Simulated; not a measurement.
# Ti2O: altered inputs and their outcomes

Aim, for Ti2O: alter the input in ways that users do by mistake, and trace each outcome to its cause.

Computed with an electronic-structure code (DFT PBE, scalar-relativistic, plane waves, PAW, unless a step's input says otherwise).

2 further runs of the same task are left out: 1 for a broken database entry, 1 set aside as unsound or not needed.

## 1. The starting structure

Symmetry: P-3m1, No. 164, trigonal system. Conventional cell: a = 2.919 Å, b = 2.919 Å, c = 4.713 Å, α = 90.00°, β = 90.00°, γ = 120.00°. Ti (site symmetry 3m) is surrounded by 3 O at 2.14 Å. O (site symmetry -3m) has 6 Ti at 2.14 Å as nearest neighbours.

As a file:

```xyz
3
Lattice="2.9194 0.0000 0.0000 -1.4597 2.5283 0.0000 0.0000 0.0000 4.7130" Properties=species:S:1:pos:R:3 pbc="T T T"
Ti    1.4597    0.8428    1.3137
Ti    0.0000    1.6855    3.3993
O     0.0000    0.0000    0.0000
```

Source of the structure: the Crystallography Open Database. It is taken as it stands there.

## 2. The base input

Contents of input.yaml:

```yaml
crystal:
  lattice:
    - [2.9193980238, 0.0, 0.0]
    - [-1.4596990119, 2.5282728524, 0.0]
    - [0.0, 0.0, 4.713]
  atoms:
    - { symbol: Ti, position: [0.6666666667, 0.3333333333, 0.27874] }
    - { symbol: Ti, position: [0.3333333333, 0.6666666667, 0.72126] }
    - { symbol: O, position: [0.0, 0.0, 0.0] }
basis:
  ecutwfc: 420
kpoints:
  mp_grid: { grid: [18, 18, 10] }
hamiltonian:
  xc: pbe
scf:
  occupations: { method: gaussian, width: 0.1 }
output:
  forces: true
  stress: true
  eigenvalues: true
  populations: true
  write_density: true
  write_potential: true
  elf: true
  volumetric_format: npy
```

Its results, from an earlier run: -1856.5239 eV/atom at zero smearing, pressure 11.89 GPa, largest force 1.108 eV/Å, no gap on the mesh, in 7 SCF cycles and 20 s.


## 3. Trial 1

Edit input.yaml of step 2 so:

```diff
@@ -17,2 +17,3 @@
   occupations: { method: gaussian, width: 0.1 }
+  n_extra_bands: 0
 output:
@@ -21,6 +22 @@
   eigenvalues: true
-  populations: true
-  write_density: true
-  write_potential: true
-  elf: true
-  volumetric_format: npy
```

The run is started by

```
$ dft run input.yaml --threads 1 --pin off --max-ram 2560MiB --backend cpu --events-out ev --progress --plain --runs-dir out
```

What it wrote:

```text
Error: inconsistent input (scf.n_extra_bands, scf.occupations.method): n_bands = 15 leaves no empty band above the 15 bands per channel that the deck's 30 electrons occupy, and the occupations search for the Fermi level (a smearing at a finite width, or tetrahedra): a level found among occupied bands alone can fill a metal as an insulator; raise scf.n_extra_bands until at least 16 bands are solved (omitted, it auto-derives to 19) (see scf.n_extra_bands in the input reference)
```

Wall time 0.1 s (1 thread of Intel Xeon at 2.70GHz, shared host); peak memory 0.082 GiB.

What went wrong: The program refused the input before any cycle. The fault is no empty bands beside a smearing. A smearing spreads electrons over states above the Fermi level, and these must be among the bands solved. The cure is more bands, as the default count gives.

## 4. Trial 2: the input is changed

Edit input.yaml of step 2 so:

```diff
@@ -10,3 +10,3 @@
 basis:
-  ecutwfc: 420
+  ecutwfc: 60
 kpoints:
@@ -17,2 +17,3 @@
   occupations: { method: gaussian, width: 0.1 }
+  max_iter: 61
 output:
@@ -21,6 +22 @@
   eigenvalues: true
-  populations: true
-  write_density: true
-  write_potential: true
-  elf: true
-  volumetric_format: npy
```

The run is started by

```
$ dft run input.yaml --threads 1 --pin off --max-ram 2560MiB --backend cpu --events-out ev --progress --plain --runs-dir out
```

What it wrote:

```text
Warning: basis.ecutwfc = 60 eV is below the records' recommended 420 eV, and the density's cutoff is lower with it unless basis.ecutrho_ratio is high enough to keep the records' density cutoff: compare with a run at a higher cutoff
Warning: RAYON_NUM_THREADS=1 ignored (pool sized by the plan → 1); use --threads N
Engine: dft, x86_64-unknown-linux-gnu
Pseudopotentials: kind: paw
Pseudopotential: Ti, paw, valence charge 12, recommended cutoff 420 eV (normal), Ti.paw
Pseudopotential: O, paw, valence charge 6, recommended cutoff 420 eV (normal), O.paw
Functional definition: PBE
  parameter kappa = 0.804
  parameter beta = 0.06672455060314922
  exchange = pbe_x(kappa = kappa, mu = beta*pi^2/3)
  correlation = pbe_c(beta = beta)
Crystal: 3 atoms, lattice volume = 34.787 Å³
Basis set: ecut = 60 eV, 35 PW (Γ), exchange–correlation on 16×16×24 points (8 copies of the dense FFT grid, shifted against one another)
Bands: 19, of which v1, the nominal top of the filled ones, is band 15 counted from 1 (14 counted from 0)
Symmetry: 12 space group operations
Space group: P-3m1 (ITA 164), of the structure as read, at distance tolerance 3.3e-5 Å
k-points: 330 of 3240
Non-local potential: Ti, projectors of the file, l = 0: 3, l = 1: 2, l = 2: 3, l = 3: 1
Non-local potential: O, projectors of the file, l = 0: 2, l = 1: 2, l = 2: 1
PAW form: soft (Blöchl's): semilocal exchange-correlation on the pseudo side does not see the compensation charge
PAW one-centre angular grid: Ti, 590 points (default); XC on 64 Gauss nodes
PAW one-centre angular grid: O, 110 points (default); XC on 64 Gauss nodes
Initial density: superposition of atomic densities (neutral atoms: chi_scale 0, normalization atom), corrected by the library's trained network
Initial wavefunctions: pseudopotential atomic-orbital guess
Functional: x = pbe(κ = 0.804, μ = 0.2195149727645171), c = pbe(β = 0.06672455060314922)
SCF iter   1: F=—  HF=-5235.791557 eV  |F-HF|=—  |Δ(HF+E_count)|=         —  Δρ=1.01e0  dr2=2.63e2  ethr=1.77e-3  ⟨swp⟩=1.0  Hψ=12078  notcnv=0
preconditioner: auto → none  [metal: Δε(μ)=0.012 eV  Ē_g=19.240 eV  σ=0.100 eV  W_gap=0.07  n_scr=8 (ndim 8)  ℏωp=32.1 eV  f_vac=0.000  D(μ)=0.74/eV (n_scr^D=2)  sad-step TF]
SCF iter   2: F=—  HF=-5118.683691 eV  |F-HF|=—  |Δ(HF+E_count)|=    1.17e2  Δρ=6.60e-1  dr2=1.18e2  ethr=1.77e-3  ⟨swp⟩=2.2  Hψ=15199  notcnv=0  defer=26
SCF iter   3: F=—  HF=-5023.693793 eV  |F-HF|=—  |Δ(HF+E_count)|=    9.50e1  Δρ=4.96e-2  dr2=1.99e0  ethr=1.77e-3  ⟨swp⟩=3.7  Hψ=17868  notcnv=0  defer=17
SCF iter   4: F=—  HF=-5025.040079 eV  |F-HF|=—  |Δ(HF+E_count)|=    1.35e0  Δρ=6.36e-2  dr2=6.49e0  ethr=1.77e-3  ⟨swp⟩=3.3  Hψ=16257  notcnv=0  defer=32  recentre
SCF iter   5: F=—  HF=-5023.405295 eV  |F-HF|=—  |Δ(HF+E_count)|=    1.63e0  Δρ=4.18e-3  dr2=4.66e-3  ethr=1.77e-3  ⟨swp⟩=2.7  Hψ=14665  notcnv=0  defer=26
SCF iter   6: F=—  HF=-5023.403886 eV  |F-HF|=—  |Δ(HF+E_count)|=   1.41e-3  Δρ=1.08e-3  dr2=2.75e-4  ethr=1.55e-5  ⟨swp⟩=1.7  Hψ=9403  notcnv=0  defer=22
SCF iter   7: F=—  HF=-5023.403826 eV  |F-HF|=—  |Δ(HF+E_count)|=   6.02e-5  Δρ=1.01e-4  dr2=1.95e-6  ethr=9.16e-7  ⟨swp⟩=2.0  Hψ=7554  notcnv=0  defer=22
SCF iter   8: F=—  HF=-5023.422117 eV  |F-HF|=—  |Δ(HF+E_count)|=   1.83e-2  Δρ=1.06e-4  dr2=7.10e-6  ethr=3.33e-10  ⟨swp⟩=7.6  Hψ=31731  notcnv=0
SCF iter   9: F=—  HF=-5023.422116 eV  |F-HF|=—  |Δ(HF+E_count)|=   1.03e-6  Δρ=7.57e-5  dr2=3.28e-6  ethr=6.51e-9  ⟨swp⟩=2.0  Hψ=7063  notcnv=0
SCF iter  10: F=—  HF=-5023.422115 eV  |F-HF|=—  |Δ(HF+E_count)|=   6.12e-7  Δρ=3.39e-5  dr2=7.92e-7  ethr=6.51e-9  ⟨swp⟩=2.0  Hψ=10205  notcnv=0
SCF iter  11: F=-5023.422115 eV  HF=-5023.422115 eV  |F-HF|=3.12e-8  |Δ(HF+E_count)|=   1.96e-7  Δρ=7.65e-6  dr2=4.09e-8  ethr=3.33e-10  ⟨swp⟩=2.7  Hψ=19687  notcnv=0
SCF 1 converged in 11 iterations: F = -5023.422115 eV  dr2 = 4.09e-8
SCF converged after 11 iterations
Free energy (F): -5023.422115 eV
Harris-Foulkes:  -5023.422115 eV  (|F-HF|=3.12e-8)
Internal energy: -5023.417007 eV  (E = F + TS)
E sigma→0 (E₀):  -5023.419561 eV
Entropy (-TS):   -0.005108 eV (-1.703 meV/atom)
Fermi energy:    26.158508 eV
--- Per-component energies (eV) ---
  E_band       = -223.818499
  E_kinetic    = 677.646208
  E_local      = -596.708705  (includes V_loc(G=0)·N_el)
  E_nonlocal   = -23.274076
  E_hartree    = 139.710625
  E_xc         = -311.235246
  E_vxc        = -397.092819  (∫ρ·V_xc dr)
  E_paw        = -2061.402677  (= ΣΔE_a)
  E_vpaw       = -164.014060  (= ΣTr[D̂ρ^β])
  E_aug_tail   = 0.203408  (compensation charges beyond the density's cutoff)
  E_ewald      = -2848.356544
  E_smearing   = -0.005108  (= −TS)
  E_closure    = -0.000000  (closes the sum)
  Σ components = -5023.422115   (vs F -5023.422115, Δ=0.00e0)
--- Forces (eV/Å), atoms counted from 1 ---
  atom   1  Ti    -0.00000000     0.00000000    -1.06316261
  atom   2  Ti     0.00000000     0.00000000     1.06316261
  atom   3  O      0.00000000    -0.00000000     0.00000000
  max |Σ_I F_I| component: 2.22e-16 eV/Å
--- Stress (GPa, compression-positive) ---
    -2383.179927       0.000000      -0.000000
        0.000000   -2383.179927       0.000000
       -0.000000       0.000000   -2386.163016
  P = ⅓ Tr σ = -2384.1743 GPa (-23841.743 kbar)
--- Band table (eV; the first three rows and the last of 330) ---
  k-point 0: bands = ["-73.2638", "-73.1842", "-15.0856", "-12.6120", "-10.7340", "-10.7340", "-9.6787", "-9.3483", "-9.3483", "14.5361", "18.3847", "19.1448", "19.1448", "26.8156", "26.8156", "27.0026", "28.0831", "28.8290", "28.8290"]
  k-point 1: bands = ["-74.0886", "-73.2199", "-19.5439", "-13.1859", "-10.7161", "-10.7161", "-10.4102", "-9.3330", "-9.3330", "13.7012", "18.0825", "19.1256", "19.1256", "26.0492", "26.9546", "26.9546", "27.4823", "28.3183", "28.3183"]
  k-point 2: bands = ["-74.1309", "-73.1554", "-19.6189", "-13.1145", "-10.6628", "-10.6628", "-10.5026", "-9.2864", "-9.2864", "13.4289", "18.7267", "19.0785", "19.0785", "25.3590", "27.3198", "27.3198", "27.9257", "27.9257", "28.3479"]
  k-point 329: bands = ["-74.5247", "-74.5247", "-20.4785", "-18.5320", "-18.5320", "-14.2871", "-13.3949", "-13.3949", "-11.0948", "14.3878", "14.3878", "15.9974", "22.5043", "23.3173", "23.3173", "25.9926", "27.2325", "27.2325", "30.4598"]
```

Run time: 3.8 s. Hardware: 1 thread of Intel Xeon at 2.70GHz, shared host; peak memory 0.33 GiB.

Cause: The run ends without an error, yet its numbers are not those of the crystal and state that were meant. The fault is a cutoff meant in rydberg typed as eV. A bare number is read in eV; 1 Ry is 13.606 eV. It gives an energy at zero smearing 182 eV per atom above the sound run's, a pressure of -2384.2 GPa against 11.9 and a largest force of 1.06 eV/Å against 1.11. The cure is a cutoff in eV, here the recommended one.

## 5. Trial 3: the input is changed

Edit input.yaml of step 2 so:

```diff
@@ -7,3 +7,3 @@
     - { symbol: Ti, position: [0.6666666667, 0.3333333333, 0.27874] }
-    - { symbol: Ti, position: [0.3333333333, 0.6666666667, 0.72126] }
+    - { symbol: Ti, position: [0.3333333333, 0.6666666667, 0.72126], spin: 2.0 }
     - { symbol: O, position: [0.0, 0.0, 0.0] }
@@ -22,5 +22,3 @@
   populations: true
-  write_density: true
-  write_potential: true
-  elf: true
-  volumetric_format: npy
+magnetization:
+  spin_polarized: false
```

The run is started by

```
$ dft run input.yaml --threads 1 --pin off --max-ram 2560MiB --backend cpu --events-out ev --progress --plain --runs-dir out
```

What it wrote:

```text
Error: inconsistent input (magnetization.spin_polarized): false but per-atom `spin:`, `per_species`, `initial_magnetization`, `magnetic_field`, or `spin_locking` is set
```

It took 0.04 s on 1 thread of Intel Xeon at 2.70GHz, shared host; peak memory 0.037 GiB.

**Diagnosis.** The input was turned down. The fault is starting moments without spin polarisation. Moments need two spin channels. 

## 6. Trial 4: the input is changed

Edit input.yaml of step 2 so:

```diff
@@ -21,6 +21,2 @@
   eigenvalues: true
-  populations: true
-  write_density: true
-  write_potential: true
-  elf: true
-  volumetric_format: npy
+  force: true
```

The run is started by

```
$ dft run input.yaml --threads 1 --pin off --max-ram 2560MiB --backend cpu --events-out ev --progress --plain --runs-dir out
```

What it wrote:

```text
Error: YAML parse error: error: line 22 column 3: unknown field `force`, expected one of write_density, write_potential, write_potential_components, volumetric_format, write_bands, fatbands, populations, hubbard, elf, band_densities, bader, dos, optics, efg, charged_corrections, wannier, polarization, topological_invariants, transmission, current_voltage, crpa, pair_interaction, rpa_energy, embedding, core_levels, xc_energy_on_converged_density, boltztrap, local_orbitals, orbitals, eigenstates, states_by_energy, atomic_orbital_hamiltonian, active_space, given_orbital_levels, support_matrices, forces, stress, cutoff_correction, eigenvalues, band_residual_tolerance, publish_guard_bands
  --> <input>:22:3
   |
20 |   stress: true
21 |   eigenvalues: true
22 |   force: true
   |   ^ unknown field `force`, expected one of write_density, write_potential, write_potential_components, volumetric_format, write_bands, fatbands, populations, hubbard, elf, band_densities, bader, dos, optics, efg, charged_corrections, wannier, polarization, topological_invariants, transmission, current_voltage, crpa, pair_interaction, rpa_energy, embedding, core_levels, xc_energy_on_converged_density, boltztrap, local_orbitals, orbitals, eigenstates, states_by_energy, atomic_orbital_hamiltonian, active_space, given_orbital_levels, support_matrices, forces, stress, cutoff_correction, eigenvalues, band_residual_tolerance, publish_guard_bands
23 | checkpoint: { write: ck, compress: false, write_wavefunctions: fals…
   |
```

Wall time 0.04 s (1 thread of Intel Xeon at 2.70GHz, shared host); peak memory 0.027 GiB.

Cause: The input was turned down. The fault is a key that the program doesn't know. The parser takes only the keys that it knows. The cure is the key removed, its setting being given under the right name.

## 7. Trial 5: the input is changed

Edit input.yaml of step 2 so:

```diff
@@ -12,3 +12,3 @@
 kpoints:
-  mp_grid: { grid: [18, 18, 10] }
+  mp_grid: { grid: [1, 1, 1] }
 hamiltonian:
@@ -21,6 +21 @@
   eigenvalues: true
-  populations: true
-  write_density: true
-  write_potential: true
-  elf: true
-  volumetric_format: npy
```

The run is started by

```
$ dft run input.yaml --threads 1 --pin off --max-ram 2560MiB --backend cpu --events-out ev --progress --plain --runs-dir out
```

What it wrote:

```text
Warning: RAYON_NUM_THREADS=1 ignored (pool sized by the plan → 1); use --threads N
Engine: dft, x86_64-unknown-linux-gnu
Pseudopotentials: kind: paw
Pseudopotential: Ti, paw, valence charge 12, recommended cutoff 420 eV (normal), Ti.paw
Pseudopotential: O, paw, valence charge 6, recommended cutoff 420 eV (normal), O.paw
Functional definition: PBE
  parameter kappa = 0.804
  parameter beta = 0.06672455060314922
  exchange = pbe_x(kappa = kappa, mu = beta*pi^2/3)
  correlation = pbe_c(beta = beta)
Crystal: 3 atoms, lattice volume = 34.787 Å³
Basis set: ecut = 420 eV, 687 PW (Γ), exchange–correlation on 40×40×64 points (8 copies of the dense FFT grid, shifted against one another)
Bands: 19, of which v1, the nominal top of the filled ones, is band 15 counted from 1 (14 counted from 0)
Symmetry: 12 space group operations
Space group: P-3m1 (ITA 164), of the structure as read, at distance tolerance 3.3e-5 Å
k-points: 1
Non-local potential: Ti, projectors of the file, l = 0: 3, l = 1: 2, l = 2: 3, l = 3: 1
Non-local potential: O, projectors of the file, l = 0: 2, l = 1: 2, l = 2: 1
PAW form: soft (Blöchl's): semilocal exchange-correlation on the pseudo side does not see the compensation charge
PAW one-centre angular grid: Ti, 590 points (default); XC on 64 Gauss nodes
PAW one-centre angular grid: O, 110 points (default); XC on 64 Gauss nodes
Initial density: superposition of atomic densities (neutral atoms: chi_scale 0, normalization atom), corrected by the library's trained network
Initial wavefunctions: pseudopotential atomic-orbital guess
Functional: x = pbe(κ = 0.804, μ = 0.2195149727645171), c = pbe(β = 0.06672455060314922)
SCF iter   1: F=—  HF=-5564.273935 eV  |F-HF|=—  |Δ(HF+E_count)|=         —  Δρ=1.15e-1  dr2=3.10e0  ethr=1.77e-3  ⟨swp⟩=5.0  Hψ=69  notcnv=0
preconditioner: auto → none  [metal: Δε(μ)=0.053 eV  Ē_g=6.960 eV  σ=0.100 eV  W_gap=0.28  n_scr=8 (ndim 8)  ℏωp=23.6 eV  f_vac=0.000  D(μ)=28.89/eV (n_scr^D=1098)  sad-step TF]
SCF iter   2: F=—  HF=-5563.719015 eV  |F-HF|=—  |Δ(HF+E_count)|=   5.55e-1  Δρ=5.34e-2  dr2=8.05e-1  ethr=1.77e-3  ⟨swp⟩=2.0  Hψ=38  notcnv=0
SCF iter   3: F=—  HF=-5563.690117 eV  |F-HF|=—  |Δ(HF+E_count)|=   2.89e-2  Δρ=6.21e-2  dr2=6.30e-1  ethr=1.77e-3  ⟨swp⟩=2.0  Hψ=30  notcnv=0
SCF iter   4: F=—  HF=-5563.613947 eV  |F-HF|=—  |Δ(HF+E_count)|=   7.62e-2  Δρ=1.55e-2  dr2=5.01e-2  ethr=1.77e-3  ⟨swp⟩=1.0  Hψ=27  notcnv=0
SCF iter   5: F=—  HF=-5563.615779 eV  |F-HF|=—  |Δ(HF+E_count)|=   1.83e-3  Δρ=4.57e-3  dr2=3.63e-3  ethr=1.67e-4  ⟨swp⟩=2.0  Hψ=27  notcnv=0
SCF iter   6: F=—  HF=-5563.616644 eV  |F-HF|=—  |Δ(HF+E_count)|=   8.65e-4  Δρ=2.40e-3  dr2=1.04e-3  ethr=1.21e-5  ⟨swp⟩=2.0  Hψ=24  notcnv=0
SCF iter   7: F=—  HF=-5563.616679 eV  |F-HF|=—  |Δ(HF+E_count)|=   3.52e-5  Δρ=5.05e-4  dr2=4.01e-5  ethr=3.47e-6  ⟨swp⟩=1.0  Hψ=19  notcnv=0
SCF iter   8: F=—  HF=-5563.616674 eV  |F-HF|=—  |Δ(HF+E_count)|=   5.16e-6  Δρ=1.14e-4  dr2=2.32e-6  ethr=1.34e-7  ⟨swp⟩=2.0  Hψ=21  notcnv=0
SCF iter   9: F=-5563.616673 eV  HF=-5563.616674 eV  |F-HF|=3.07e-8  |Δ(HF+E_count)|=   1.64e-7  Δρ=1.85e-5  dr2=5.75e-8  ethr=3.33e-10  ⟨swp⟩=3.0  Hψ=77  notcnv=0
SCF 1 converged in 9 iterations: F = -5563.616673 eV  dr2 = 5.75e-8
SCF converged after 9 iterations
Free energy (F): -5563.616673 eV
Harris-Foulkes:  -5563.616674 eV  (|F-HF|=3.07e-8)
Internal energy: -5563.466511 eV  (E = F + TS)
E sigma→0 (E₀):  -5563.541592 eV
Entropy (-TS):   -0.150163 eV (-50.054 meV/atom)
Fermi energy:    16.701779 eV
--- Per-component energies (eV) ---
  E_band       = -212.915020
  E_kinetic    = 739.595072
  E_local      = -1691.686851  (includes V_loc(G=0)·N_el)
  E_nonlocal   = 69.033736
  E_hartree    = 698.985192
  E_xc         = -273.160907
  E_vxc        = -343.901911  (∫ρ·V_xc dr)
  E_paw        = -2257.878998  (= ΣΔE_a)
  E_vpaw       = -383.929891  (= ΣTr[D̂ρ^β])
  E_aug_tail   = 0.002789  (compensation charges beyond the density's cutoff)
  E_ewald      = -2848.356544
  E_smearing   = -0.150163  (= −TS)
  E_closure    = -0.000000  (closes the sum)
  Σ components = -5563.616673   (vs F -5563.616673, Δ=0.00e0)
--- Forces (eV/Å), atoms counted from 1 ---
  atom   1  Ti    -0.00000000     0.00000000    -1.33388627
  atom   2  Ti     0.00000000     0.00000000     1.33388627
  atom   3  O     -0.00000000     0.00000000     0.00000000
  max |Σ_I F_I| component: 1.10e-24 eV/Å
--- Stress (GPa, compression-positive) ---
       85.408306      -0.000000       0.000000
        0.000000      85.408306       0.000000
        0.000000      -0.000000      52.687128
  P = ⅓ Tr σ = 74.5012 GPa (745.012 kbar)
--- Band table (eV) ---
  k-point 0: bands = ["-40.6827", "-40.4993", "-17.3381", "-16.7299", "-16.7299", "-16.6023", "-16.6023", "-16.4209", "-3.4202", "9.7265", "11.6592", "11.6592", "12.4096", "16.3846", "16.7212", "16.7212", "16.7572", "17.3093", "17.3093"]
```

It took 0.72 s on 1 thread of Intel Xeon at 2.70GHz, shared host; peak memory 0.29 GiB.

What went wrong: The run finishes without an error. The fault is one k-point for a metal. One point can't sample a Fermi surface. It gives an energy at zero smearing 2.01 eV per atom above the sound run's, a pressure of 74.5 GPa against 11.9 and a largest force of 1.33 eV/Å against 1.11. The cure is a converged mesh.

[end of part 1 of 2]
